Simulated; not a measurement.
# CH₉N₄V: single points with varied inputs, part 2 of 2

Gaussian basis; the settings change from run to run. Earlier steps stand in the parts before.

## Step 6: PBEsol/x2c-TZVPPall

Options: unrestricted orbitals, atoms shaken by 0.03 Å, D3(BJ) with three-body dispersion.

File in.yaml:

```yaml
crystal:
  periodic: [false, false, false]
  atoms:
    - {symbol: C, position_ang: [-1.345499, 1.145183, 1.705839]}
    - {symbol: N, position_ang: [-0.534692, 0.426038, 0.680939]}
    - {symbol: V, position_ang: [0.352383, -0.235331, -0.404154]}
    - {symbol: N, position_ang: [-0.440560, -1.968872, -0.724559]}
    - {symbol: N, position_ang: [2.091714, -0.475672, 0.268272]}
    - {symbol: N, position_ang: [0.321629, 0.719837, -1.946061]}
    - {symbol: H, position_ang: [-0.684748, 1.561522, 2.412543]}
    - {symbol: H, position_ang: [-1.906112, 1.926466, 1.216802]}
    - {symbol: H, position_ang: [-2.076550, 0.378173, 2.212078]}
    - {symbol: H, position_ang: [-1.369543, -2.245709, -0.422342]}
    - {symbol: H, position_ang: [0.193664, -2.666450, -0.921160]}
    - {symbol: H, position_ang: [2.808281, -0.320543, -0.321321]}
    - {symbol: H, position_ang: [2.361517, -0.325655, 1.213324]}
    - {symbol: H, position_ang: [0.238122, 0.283603, -2.843811]}
    - {symbol: H, position_ang: [-0.050844, 1.683844, -2.056229]}
basis:
  gaussian: {orbitals: x2c-TZVPPall}
magnetization: {spin_polarized: true, initial_magnetization: 0}
hamiltonian: {xc: {name: PBEsol}, dispersion: d3bjatm}
output: {forces: true}
```

Command:

```bash
dft run in.yaml --threads 4 --pin off --events-out ev --progress --plain --max-ram 41984MiB --backend cuda --devices 0, --max-vram 37GiB
```

Standard output, cut to the lines that bear on the results:

```text
Functional definition: PBEsol
  name "PBEsol"
  cite "Perdew et al., Phys. Rev. Lett. 100, 136406 (2008) doi:10.1103/PhysRevLett.100.136406"
  cite "Perdew, Burke & Ernzerhof, Phys. Rev. Lett. 77, 3865 (1996) doi:10.1103/PhysRevLett.77.3865"
  parent pbesol
[...]
1782 factors; their error is unknown
[...]
mean field -32914.57624764 eV, -1209.5883667997 hartree, gradient 1.4e-5 eV, S^2 0.000000; 0 other end points of the search recorded, 0 dependent functions left out
[...]
reference -32914.57629867 eV, -1209.5883686750 hartree; 33, 33 occupied and 312, 312 virtual orbitals, 1782 factors
Total energy: -32914.71803533 eV, -1209.5935774010 hartree
Relativity: scalar
Atom 0 at    -1.345499     1.145183     1.705839 Å, force    -0.608591    -3.267652    -1.475678 eV/Å
Atom 1 at    -0.534692     0.426038     0.680939 Å, force    -3.198877     2.949972     3.942430 eV/Å
[...]
Atom 5 at     0.321629     0.719837    -1.946061 Å, force    -0.396345     2.034108    -0.187490 eV/Å
Atom 6 at    -0.684748     1.561522     2.412543 Å, force     0.954865     0.627297     1.302628 eV/Å
Atom 7 at    -1.906112     1.926466     1.216802 Å, force    -0.510285     0.507724    -0.278373 eV/Å
Atom 8 at    -2.076550     0.378173     2.212078 Å, force     1.115706     1.274587    -0.706996 eV/Å
Atom 9 at    -1.369543    -2.245709    -0.422342 Å, force     0.159342    -0.283904    -0.010255 eV/Å
Atom 10 at     0.193664    -2.666450    -0.921160 Å, force     1.543080    -2.386690    -0.490619 eV/Å
Atom 11 at     2.808281    -0.320543    -0.321321 Å, force     3.427300     0.682675    -2.721572 eV/Å
Atom 12 at     2.361517    -0.325655     1.213324 Å, force     0.294647     0.104031     1.051432 eV/Å
Atom 13 at     0.238122     0.283603    -2.843811 Å, force     0.032125    -0.623403    -0.771602 eV/Å
Atom 14 at    -0.050844     1.683844    -2.056229 Å, force     0.326954    -0.603063     0.211402 eV/Å
Dipole moment:    -0.109870     0.203731     0.066811 e Å
```

It took 4.1 s on 1 × H100 (card shared with other runs) with 4 threads of AMD EPYC 7R13, shared host; peak host memory 0.94 GiB.

Largest force 5.872 eV/Å, dipole 1.16 D, ⟨S²⟩ 0.000.

## Step 7: revPBE/cc-pVTZ

This run has D4 dispersion, high accuracy.

File in.yaml:

```yaml
crystal:
  periodic: [false, false, false]
  atoms:
    - {symbol: C, position_ang: [-1.341174, 1.132771, 1.677035]}
    - {symbol: N, position_ang: [-0.560862, 0.473784, 0.701351]}
    - {symbol: V, position_ang: [0.330399, -0.279018, -0.413067]}
    - {symbol: N, position_ang: [-0.414572, -1.945924, -0.717609]}
    - {symbol: N, position_ang: [2.054799, -0.440407, 0.240174]}
    - {symbol: N, position_ang: [0.306550, 0.742070, -1.956816]}
    - {symbol: H, position_ang: [-0.705788, 1.573468, 2.454630]}
    - {symbol: H, position_ang: [-1.932928, 1.938674, 1.226556]}
    - {symbol: H, position_ang: [-2.034014, 0.434433, 2.161680]}
    - {symbol: H, position_ang: [-1.336622, -2.239342, -0.435196]}
    - {symbol: H, position_ang: [0.177391, -2.749691, -0.875894]}
    - {symbol: H, position_ang: [2.847940, -0.327880, -0.376089]}
    - {symbol: H, position_ang: [2.335260, -0.312936, 1.199925]}
    - {symbol: H, position_ang: [0.265966, 0.297544, -2.863608]}
    - {symbol: H, position_ang: [0.007653, 1.702444, -2.023060]}
basis:
  gaussian: {orbitals: cc-pVTZ}
hamiltonian: {xc: {name: revPBE}, dispersion: d4}
accuracy: high
```

The command is unchanged.

Standard output:

```text
Functional definition: revPBE
  name "revPBE"
  cite "Zhang & Yang, Phys. Rev. Lett. 80, 890 (1998) doi:10.1103/PhysRevLett.80.890"
  cite "Perdew, Burke & Ernzerhof, Phys. Rev. Lett. 77, 3865 (1996) doi:10.1103/PhysRevLett.77.3865"
  parameter kappa = 1.245
  parameter beta = 0.06672455060314922
  exchange = pbe_x(kappa = kappa, mu = beta*pi^2/3)
  correlation = pbe_c(beta = beta)
6378 factors; integrals over basis functions are off by at most 6.3e-8 eV
mean field evaluation 1: about -32800.9678 eV, gradient 1.3e2 eV
mean field evaluation 2: about -32422.5265 eV, gradient 5.3e2 eV
mean field evaluation 4: about -32774.4406 eV, gradient 2.1e2 eV
mean field evaluation 8: about -32833.1117 eV, gradient 1.9e-3 eV
mean field -32833.11165826 eV, -1206.5945983585 hartree, gradient 3.1e-8 eV, S^2 0.000000; 0 other end points of the search recorded, 0 dependent functions left out
reference -32833.11166835 eV, -1206.5945987295 hartree; 33, 33 occupied and 311, 311 virtual orbitals, 6378 factors
Total energy: -32834.05543283 eV, -1206.6292814343 hartree
```

It took 11 s on 1 × H100 (card shared with other runs) with 4 threads of AMD EPYC 7R13, shared host; peak host memory 1.6 GiB.

## Step 8: wB97/def2-SVPD

Edit in.yaml of step 7 so:

```diff
@@ -19,4 +19,3 @@
 basis:
-  gaussian: {orbitals: cc-pVTZ}
-hamiltonian: {xc: {name: revPBE}, dispersion: d4}
-accuracy: high
+  gaussian: {orbitals: def2-SVPD}
+hamiltonian: {xc: {name: wB97}}
```

Command:

```bash
dft run in.yaml --threads 4 --pin off --events-out ev --progress --plain --max-ram 41984MiB --backend cpu
```

Standard output, cut to the lines that bear on the results:

```text
Functional definition: wB97
  name "wB97"
  cite "Chai & Head-Gordon, J. Chem. Phys. 128, 084106 (2008) doi:10.1063/1.2834918"
  cite "Becke, J. Chem. Phys. 107, 8554 (1997) doi:10.1063/1.475007"
[...]
  # The coefficients of nought are those of the uniform gas.
[...]
      + integral(e_c_pw_opposite_spin*poly(b97_u_opposite, 1, cos1, cos2, cos3, cos4))
1846 factors; their error is unknown
766 factors; integrals over basis functions are off by at most 8.6e-6 eV
[...]
mean field -32824.46499991 eV, -1206.2768395252 hartree, gradient 7.6e-5 eV, S^2 0.000000; 0 other end points of the search recorded, 0 dependent functions left out
reference -32824.46498073 eV, -1206.2768388205 hartree; 33, 33 occupied and 173, 173 virtual orbitals, 1846 factors
Total energy: -32824.46498073 eV, -1206.2768388205 hartree
```

Run time: 6.5 s. Hardware: 4 threads of AMD EPYC 7R13, shared host.

## Step 9: revPBE/def2-SVP

This run has multiplicity 3, restricted open-shell orbitals, atoms shaken by 0.08 Å.

File in.yaml:

```yaml
crystal:
  periodic: [false, false, false]
  atoms:
    - {symbol: C, position_ang: [-1.273873, 1.127519, 1.857767]}
    - {symbol: N, position_ang: [-0.633039, 0.454610, 0.681300]}
    - {symbol: V, position_ang: [0.329178, -0.305333, -0.403546]}
    - {symbol: N, position_ang: [-0.305694, -1.786890, -0.705767]}
    - {symbol: N, position_ang: [2.169808, -0.432402, 0.172680]}
    - {symbol: N, position_ang: [0.274546, 0.620172, -1.972147]}
    - {symbol: H, position_ang: [-0.724617, 1.635646, 2.557944]}
    - {symbol: H, position_ang: [-2.106655, 2.061307, 1.163051]}
    - {symbol: H, position_ang: [-2.037917, 0.489341, 2.208247]}
    - {symbol: H, position_ang: [-1.350219, -2.268598, -0.546494]}
    - {symbol: H, position_ang: [0.174259, -2.882501, -0.758924]}
    - {symbol: H, position_ang: [2.959023, -0.343441, -0.376463]}
    - {symbol: H, position_ang: [2.431072, -0.338406, 1.402052]}
    - {symbol: H, position_ang: [0.398665, 0.410653, -2.963464]}
    - {symbol: H, position_ang: [-0.095966, 1.724005, -2.051183]}
basis:
  gaussian: {orbitals: def2-SVP}
magnetization: {spin_polarized: false, initial_magnetization: 2}
hamiltonian: {xc: {name: revPBE}}
```

Same command.

Standard output, cut to the lines that bear on the results:

```text
Functional definition: revPBE
  name "revPBE"
  cite "Zhang & Yang, Phys. Rev. Lett. 80, 890 (1998) doi:10.1103/PhysRevLett.80.890"
  cite "Perdew, Burke & Ernzerhof, Phys. Rev. Lett. 77, 3865 (1996) doi:10.1103/PhysRevLett.77.3865"
[...]
1750 factors; their error is unknown
[...]
mean field -32813.61385929 eV, -1205.8780674626 hartree, gradient 2.4e-6 eV, S^2 2.000000; 21 other end points of the search recorded, 0 dependent functions left out
reference -32813.61394536 eV, -1205.8780706254 hartree; 34, 32 occupied and 112, 114 virtual orbitals, 1750 factors
Total energy: -32813.61394536 eV, -1205.8780706254 hartree
```

Wall time 29 s (4 threads of AMD EPYC 7R13, shared host).

## Step 10: LC-wPBE/6-31G*

File in.yaml:

```yaml
crystal:
  periodic: [false, false, false]
  atoms:
    - {symbol: C, position_ang: [-1.341174, 1.132771, 1.677035]}
    - {symbol: N, position_ang: [-0.560862, 0.473784, 0.701351]}
    - {symbol: V, position_ang: [0.330399, -0.279018, -0.413067]}
    - {symbol: N, position_ang: [-0.414572, -1.945924, -0.717609]}
    - {symbol: N, position_ang: [2.054799, -0.440407, 0.240174]}
    - {symbol: N, position_ang: [0.306550, 0.742070, -1.956816]}
    - {symbol: H, position_ang: [-0.705788, 1.573468, 2.454630]}
    - {symbol: H, position_ang: [-1.932928, 1.938674, 1.226556]}
    - {symbol: H, position_ang: [-2.034014, 0.434433, 2.161680]}
    - {symbol: H, position_ang: [-1.336622, -2.239342, -0.435196]}
    - {symbol: H, position_ang: [0.177391, -2.749691, -0.875894]}
    - {symbol: H, position_ang: [2.847940, -0.327880, -0.376089]}
    - {symbol: H, position_ang: [2.335260, -0.312936, 1.199925]}
    - {symbol: H, position_ang: [0.265966, 0.297544, -2.863608]}
    - {symbol: H, position_ang: [0.007653, 1.702444, -2.023060]}
basis:
  gaussian: {orbitals: "6-31G*"}
hamiltonian: {xc: {name: LC-wPBE}}
output: {forces: true}
```

Same command.

Standard output, cut to the lines that bear on the results:

```text
Functional definition: LC-wPBE
  name "LC-wPBE"
  cite "Vydrov & Scuseria, J. Chem. Phys. 125, 234109 (2006) doi:10.1063/1.2409292"
  cite "Heyd & Scuseria, J. Chem. Phys. 120, 7274 (2004) doi:10.1063/1.1668634"
  cite "Ernzerhof & Perdew, J. Chem. Phys. 109, 3313 (1998) doi:10.1063/1.476928"
  cite "Perdew, Burke & Ernzerhof, Phys. Rev. Lett. 77, 3865 (1996) doi:10.1103/PhysRevLett.77.3865"
  parent pbe
[...]
1721 factors; their error is unknown
472 factors; integrals over basis functions are off by at most 2.1e-5 eV
[...]
mean field -32821.17032977 eV, -1206.1557626308 hartree, gradient 2.9e-5 eV, S^2 0.000000; 0 other end points of the search recorded, 0 dependent functions left out
[...]
reference -32821.17032978 eV, -1206.1557626313 hartree; 33, 33 occupied and 96, 96 virtual orbitals, 1721 factors
Total energy: -32821.17032978 eV, -1206.1557626313 hartree
[...]
Atom 5 at     0.306550     0.742070    -1.956816 Å, force     0.036913    -0.262364     0.367002 eV/Å
Atom 6 at    -0.705788     1.573468     2.454630 Å, force     0.016622    -0.016947    -0.023191 eV/Å
Atom 7 at    -1.932928     1.938674     1.226556 Å, force     0.019892    -0.015839    -0.021320 eV/Å
Atom 8 at    -2.034014     0.434433     2.161680 Å, force     0.018322    -0.013545    -0.024101 eV/Å
Atom 9 at    -1.336622    -2.239342    -0.435196 Å, force    -0.145313    -0.007623     0.042865 eV/Å
Atom 10 at     0.177391    -2.749691    -0.875894 Å, force     0.084881    -0.085954    -0.015680 eV/Å
Atom 11 at     2.847940    -0.327880    -0.376089 Å, force     0.083689     0.017741    -0.086737 eV/Å
Atom 12 at     2.335260    -0.312936     1.199925 Å, force     0.006417     0.011799     0.151092 eV/Å
Atom 13 at     0.265966     0.297544    -2.863608 Å, force    -0.006520    -0.068569    -0.100220 eV/Å
Atom 14 at     0.007653     1.702444    -2.023060 Å, force    -0.037217     0.144192     0.026270 eV/Å
Dipole moment:    -0.054373     0.045872     0.067939 e Å
```

It took 2.2 s on 4 threads of AMD EPYC 7R13, shared host.

Largest force 1.627 eV/Å, dipole 0.47 D.

## Step 11: All runs side by side

```csv
level,charge,multiplicity,geometry,functions,energy (eV),time
PBE/6-31G,0,1,relaxed,92,-32816.084,2 s
wPBEh/cc-pVTZ,0,1,shaken,344,-32820.579,17 s
B97/STO-3G,1,2,shaken,52,-32452.705,5.5 s
r2SCAN0/def2-TZVPP,0,1,relaxed,345,-32829.778,2.8 s
PBEsol/x2c-TZVPPall,0,1,shaken,345,-32914.718,4.1 s
revPBE/cc-pVTZ,0,1,relaxed,344,-32834.055,11 s
wB97/def2-SVPD,0,1,relaxed,206,-32824.465,6.5 s
revPBE/def2-SVP,0,3,shaken,146,-32813.614,29 s
LC-wPBE/6-31G*,0,1,relaxed,129,-32821.170,2.2 s
```

## Step 12: Results

The summary covers parts 1 to 2.

```
                                         quantity                  value
                                             runs                      9
                                         quickest         PBE/6-31G, 2 s
                                          slowest  revPBE/def2-SVP, 29 s
spread of total energies, same state and geometry                18.0 eV
                  dipole, same state and geometry         0.25 to 0.47 D
```

In words: Run time spans a factor of 15, from PBE/6-31G to revPBE/def2-SVP. The jobs differ in tasks and options as well as level. The totals spread over 18 eV; they can't be compared across methods or bases. At the PBE0-D4/def2-TZVP geometry and in the same state, runs without warnings or point charges leave forces up to 1.63 eV/Å (LC-wPBE/6-31G*), against 8.3 eV/Å where the atoms were moved.
